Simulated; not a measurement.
**Ti4H5: a trial structure relaxed**

Aim: relax Ti4H5 from this start, structure listed in a database for this formula (P-42m, No. 111), and see where it ends.

Program: an electronic-structure code. Level of theory: DFT r2SCAN, scalar-relativistic, plane waves, PAW. These are calculated values, not measurements.

**1. The starting structure**

It takes space group P-42m (No. 111, tetragonal). Conventional cell: a = 4.246 Å, b = 4.246 Å, c = 4.502 Å, α = 90.00°, β = 90.00°, γ = 90.00°. Ti (site symmetry m) is surrounded by 5 H at 1.86 to 1.92 Å. H (site symmetry 222) has 4 Ti at 1.89 Å as nearest neighbours. Around H (site symmetry 222) lie 4 Ti at 1.86 Å. H (site symmetry -42m) is surrounded by 4 Ti at 1.92 Å.

As a file:

```cif
data_structure
_symmetry_space_group_name_H-M 'P-42m'
_symmetry_Int_Tables_number 111
_cell_length_a 4.2464
_cell_length_b 4.2464
_cell_length_c 4.5023
_cell_angle_alpha 90.000
_cell_angle_beta 90.000
_cell_angle_gamma 90.000
_cell_volume 81.19
loop_
_atom_site_label
_atom_site_type_symbol
_atom_site_symmetry_multiplicity
_atom_site_Wyckoff_symbol
_atom_site_fract_x
_atom_site_fract_y
_atom_site_fract_z
_atom_site_occupancy
Ti1 Ti 4 n 0.74354 0.25646 0.75443 1
H1 H 2 f 0.50000 0.00000 0.50000 1
H2 H 2 e 0.50000 0.00000 0.00000 1
H3 H 1 c 0.00000 0.00000 0.50000 1
```

**2. A first look at the start**

File input.yaml:

```yaml
crystal:
  lattice:
    - [4.2464399101, 0.0, 0.0]
    - [0.0, 4.2464399101, 0.0]
    - [0.0, 0.0, 4.5023074704]
  atoms:
    - { symbol: Ti, position: [0.74354474, 0.25645526, 0.75443469] }
    - { symbol: Ti, position: [0.25645526, 0.74354474, 0.75443469] }
    - { symbol: Ti, position: [0.25645526, 0.25645526, 0.24556531] }
    - { symbol: Ti, position: [0.74354474, 0.74354474, 0.24556531] }
    - { symbol: H, position: [0.5, 0.0, 0.5] }
    - { symbol: H, position: [0.5, 0.0, 0.0] }
    - { symbol: H, position: [0.0, 0.5, 0.5] }
    - { symbol: H, position: [0.0, 0.5, 0.0] }
    - { symbol: H, position: [0.0, 0.0, 0.5] }
basis:
  ecutwfc: 500
kpoints:
  mp_grid: { grid: [4, 4, 4] }
hamiltonian:
  xc: r2scan
scf:
  occupations: { method: gaussian, width: 0.1 }
  lower_state_search: "off"
output:
  forces: true
  stress: true
  eigenvalues: true
```

Started as:

```bash
$ dft run input.yaml --threads 1 --pin off --max-ram 2560MiB --backend cpu --events-out ev --progress --plain --runs-dir out
```

The log of the run, shortened:

```text
Warning: RAYON_NUM_THREADS=1 ignored (pool sized by the plan → 1); use --threads N
[...]
Pseudopotentials: kind: paw
Pseudopotential: Ti, paw, valence charge 12, recommended cutoff 500 eV (meta_gga), Ti.paw
Pseudopotential: H, paw, valence charge 1, recommended cutoff 500 eV (meta_gga), H.paw
Functional definition: r2SCAN
[...]
Crystal: 9 atoms, lattice volume = 81.187 Å³
Basis set: ecut = 500 eV, 2057 PW (Γ), exchange–correlation on 128×128×144 points (64 copies of the dense FFT grid, shifted against one another)
Bands: 36, of which v1, the nominal top of the filled ones, is band 27 counted from 1 (26 counted from 0)
Symmetry: 8 space group operations
Space group: P-42m (ITA 111), of the structure as read, at distance tolerance 4.3e-5 Å
k-points: 18 of 64 (time reversal used)
[...]
SCF iter   1: F=-10101.159303 eV  HF=-10101.265534 eV  |F-HF|=1.06e-1  |Δ(HF+E_count)|=         —  Δρ=1.94e-2  dr2=2.73e-1  dr2_τ=7.30e-2  ethr=1.77e-3  ⟨swp⟩=4.4  Hψ=2539  notcnv=0
[...]
SCF iter   7: F=-10101.319297 eV  HF=-10101.319297 eV  |F-HF|=1.28e-8  |Δ(HF+E_count)|=   5.63e-7  Δρ=1.15e-5  dr2=8.84e-8  dr2_τ=3.21e-9  ethr=1.89e-10  ⟨swp⟩=9.3  Hψ=2636  notcnv=0
[...]
SCF converged after 7 iterations
Free energy (F): -10101.319297 eV
[...]
E sigma→0 (E₀):  -10101.304716 eV
Entropy (-TS):   -0.029162 eV (-3.240 meV/atom)
Fermi energy:    12.150775 eV
[...]
--- Forces (eV/Å), atoms counted from 1 ---
  atom   1  Ti     0.00462303    -0.00462303     0.01570875
  atom   2  Ti    -0.00462303     0.00462303     0.01570875
  atom   3  Ti    -0.00462303    -0.00462303    -0.01570875
  atom   4  Ti     0.00462303     0.00462303    -0.01570875
  atom   5  H      0.00000000     0.00000000     0.00000000
  atom   6  H     -0.00000000     0.00000000     0.00000000
  atom   7  H      0.00000000     0.00000000     0.00000000
  atom   8  H     -0.00000000     0.00000000     0.00000000
[...]
--- Stress (GPa, compression-positive) ---
       -0.890464       0.000000       0.000000
        0.000000      -0.890464       0.000000
        0.000000       0.000000       0.821623
  P = ⅓ Tr σ = -0.3198 GPa (-3.198 kbar)
--- Band table (eV; the first three rows and the last of 18) ---
[...]
```

Run time: 3.4 s. Hardware: 1 thread of AMD EPYC 9B45 (Zen 5), shared host; peak memory 0.52 GiB.

From the probe: pressure -0.3 GPa, largest force 0.02 eV/Å, gap on this mesh none (metal). The gap decides the next run's mesh: 10×10×8 points.

**3. Full relaxation**

Edit input.yaml of step 2 so:

```diff
@@ -18,3 +18,3 @@
 kpoints:
-  mp_grid: { grid: [4, 4, 4] }
+  mp_grid: { grid: [10, 10, 8] }
 hamiltonian:
@@ -23,3 +23,2 @@
   occupations: { method: gaussian, width: 0.1 }
-  lower_state_search: "off"
 output:
@@ -28 +27,6 @@
   eigenvalues: true
+relax:
+  adjacent_minimum: "off"
+  f_tol: 0.01
+  max_steps: 80
+  cell: { stress_tol: 0.05 }
```

Started as:

```bash
$ dft run input.yaml --threads 1 --pin off --max-ram 2560MiB --backend cpu --events-out ev --progress --plain --runs-dir out
```

The log of the run, shortened:

```text
Warning: RAYON_NUM_THREADS=1 ignored (pool sized by the plan → 1); use --threads N
[...]
Pseudopotentials: kind: paw
Pseudopotential: Ti, paw, valence charge 12, recommended cutoff 500 eV (meta_gga), Ti.paw
Pseudopotential: H, paw, valence charge 1, recommended cutoff 500 eV (meta_gga), H.paw
Functional definition: r2SCAN
[...]
Crystal: 9 atoms, lattice volume = 81.187 Å³
Basis set: ecut = 500 eV, 2057 PW (Γ), exchange–correlation on 128×128×144 points (64 copies of the dense FFT grid, shifted against one another)
Bands: 36, of which v1, the nominal top of the filled ones, is band 27 counted from 1 (26 counted from 0)
Symmetry: 8 space group operations
Space group: P-42m (ITA 111), of the structure as read, at distance tolerance 4.3e-5 Å
k-points: 105 of 800 (time reversal used)
[...]
  F+E_penalty+E_count = -10101.34958970 eV   max|allowed force component| = 4.092e-3 eV/Å   (the final SCF, on the basis selected at the relaxed cell)
  cell:  # Å, volume = 80.9371 Å³
    - [4.230990174695558, -1.88873239728903e-34, 0.0]
    - [-1.88873239728903e-34, 4.230990174695558, 5.855070431595992e-33]
    - [0.0, 6.207865388885721e-33, 4.521301246739894]
  atoms:
    - { symbol: Ti, position: [0.7438369359082639, 0.2561630640917362, 0.7541532732054322] }
    - { symbol: Ti, position: [0.2561630640917362, 0.7438369359082639, 0.7541532732054322] }
    - { symbol: Ti, position: [0.2561630640917362, 0.2561630640917362, 0.2458467267945678] }
    - { symbol: Ti, position: [0.7438369359082639, 0.7438369359082639, 0.2458467267945678] }
    - { symbol: H, position: [0.5, -8.552847072295026e-50, 0.5] }
    - { symbol: H, position: [0.5, 0.0, 4.118046071574423e-84] }
    - { symbol: H, position: [3.4015492715553613e-34, 0.5, 0.5] }
    - { symbol: H, position: [-3.4015492715553613e-34, 0.5, 0.0] }
    - { symbol: H, position: [-1.5873896600591684e-34, -8.552847072295026e-50, 0.5] }
```

It took 63 s on 1 thread of AMD EPYC 9B45 (Zen 5), shared host; peak memory 0.72 GiB.

Step by step:

```
step  energy from step 1 (eV/cell)  largest force component (eV/Å)  pressure (GPa)  volume (Å³)
   1                        0.0000                          0.0124           -0.37        81.19
   2                       -0.0011                          0.0095            0.21        80.81
   3                       -0.0011                          0.0041           -0.01        80.94
   4                       -0.0010                          0.0041           -0.01        80.94
```

Step 1 is the start. Step 4 repeats the geometry before it on a plane-wave basis chosen anew for that cell, so its energy need not be comparable with the rows above.

|  | before | after | change |
| --- | --- | --- | --- |
| a (Å) | 4.246 | 4.231 | -0.4 % |
| b (Å) | 4.246 | 4.231 | -0.4 % |
| c (Å) | 4.502 | 4.521 | +0.4 % |
| volume (Å³/atom) | 9.02 | 8.99 | -0.3 % |
| shortest distance (Å) | 1.865 | 1.864 | 0.0 % |
| space group (0.01 Å) | P-42m | P-42m | same |

The run keeps the 8 symmetry operations of the start, so it could not have lowered the symmetry.

**4. A run with other settings**

File input.yaml:

```yaml
crystal:
  lattice:
    - [4.2309901747, 0.0, 0.0]
    - [0.0, 4.2309901747, 0.0]
    - [0.0, 0.0, 4.5213012467]
  atoms:
    - { symbol: Ti, position: [0.7438369359, 0.2561630641, 0.7541532732] }
    - { symbol: Ti, position: [0.2561630641, 0.7438369359, 0.7541532732] }
    - { symbol: Ti, position: [0.2561630641, 0.2561630641, 0.2458467268] }
    - { symbol: Ti, position: [0.7438369359, 0.7438369359, 0.2458467268] }
    - { symbol: H, position: [0.5, 0.0, 0.5] }
    - { symbol: H, position: [0.5, 0.0, 0.0] }
    - { symbol: H, position: [0.0, 0.5, 0.5] }
    - { symbol: H, position: [0.0, 0.5, 0.0] }
    - { symbol: H, position: [0.0, 0.0, 0.5] }
basis:
  ecutwfc: 500
kpoints:
  mp_grid: { grid: [10, 10, 8] }
hamiltonian:
  xc: r2scan
scf:
  occupations: { method: gaussian, width: 0.1 }
  convergence: { dr2_threshold: 1.0e-20 }
  max_iter: 80
output:
  forces: true
  eigenvalues: true
  stress: true
```

Started as:

```bash
$ dft run input.yaml --threads 1 --pin off --max-ram 2560MiB --backend cpu --events-out ev --progress --plain --runs-dir out
```

The log of the run, shortened:

```text
Warning: RAYON_NUM_THREADS=1 ignored (pool sized by the plan → 1); use --threads N
[...]
Pseudopotentials: kind: paw
Pseudopotential: Ti, paw, valence charge 12, recommended cutoff 500 eV (meta_gga), Ti.paw
Pseudopotential: H, paw, valence charge 1, recommended cutoff 500 eV (meta_gga), H.paw
Functional definition: r2SCAN
[...]
Crystal: 9 atoms, lattice volume = 80.937 Å³
Basis set: ecut = 500 eV, 2057 PW (Γ), exchange–correlation on 128×128×144 points (64 copies of the dense FFT grid, shifted against one another)
Bands: 36, of which v1, the nominal top of the filled ones, is band 27 counted from 1 (26 counted from 0)
Symmetry: 8 space group operations
Space group: P-42m (ITA 111), of the structure as read, at distance tolerance 4.3e-5 Å
k-points: 105 of 800 (time reversal used)
[...]
SCF converged after 19 iterations
Free energy (F): -10101.349590 eV
[...]
E sigma→0 (E₀):  -10101.337658 eV
Entropy (-TS):   -0.023863 eV (-2.651 meV/atom)
Fermi energy:    12.189739 eV
[...]
--- Forces (eV/Å), atoms counted from 1 ---
  atom   1  Ti    -0.00409217     0.00409217    -0.00051205
  atom   2  Ti     0.00409217    -0.00409217    -0.00051205
  atom   3  Ti     0.00409217     0.00409217     0.00051205
  atom   4  Ti    -0.00409217    -0.00409217     0.00051205
  atom   5  H      0.00000000     0.00000000     0.00000000
  atom   6  H     -0.00000000     0.00000000     0.00000000
  atom   7  H      0.00000000     0.00000000     0.00000000
  atom   8  H     -0.00000000     0.00000000     0.00000000
[...]
--- Stress (GPa, compression-positive) ---
       -0.008847       0.000000       0.000000
        0.000000      -0.008847       0.000000
        0.000000       0.000000      -0.016721
  P = ⅓ Tr σ = -0.0115 GPa (-0.115 kbar)
--- Band table (eV; the first three rows and the last of 105) ---
[...]
```

Run time: 28 s. Hardware: 1 thread of AMD EPYC 9B45 (Zen 5), shared host; peak memory 0.68 GiB.

**5. Checking the result**

The run converged and reported no error. That alone doesn't make the input a sound one.

Look at the input: scf.convergence.dr2_threshold is 1.0e-20. What could go wrong: threshold needlessly tight. No harm here: the energy lies within 1 meV an atom of the sound run's.

To undo it: delete scf.convergence.dr2_threshold (the default then holds).

| run | ending | energy change | pressure (GPa) | gap (eV) | force (eV/Å) | cycles | time |
| --- | --- | --- | --- | --- | --- | --- | --- |
| step 3 | converged | 0 | 0.0 | 0.00 | 0.01 | - | 63 s |
| altered | converged | 0.0 meV/atom | 0.0 | 0.00 | 0.01 | 19 | 28 s |

Same state: the changed convergence setting leaves the energy within 0.5 meV/atom.

**6. Results**

Formation energies count from the elements, computed with the same settings in runs not shown here.

| quantity | value |
| --- | --- |
| cell | a = 4.231 Å, b = 4.231 Å, c = 4.521 Å, α = 90.00°, β = 90.00°, γ = 90.00° |
| space group | P-42m (No. 111) |
| volume | 8.99 Å³/atom |
| gap on the mesh | none (metal) |
| formation energy from the elements | -0.459 eV/atom |

**Reading.** The space group stayed P-42m, and from the first guess the volume went from 9.02 to 8.99 Å³/atom. With -0.46 eV/atom it lies under the elements, which doesn't yet make it stable against other compounds of them.
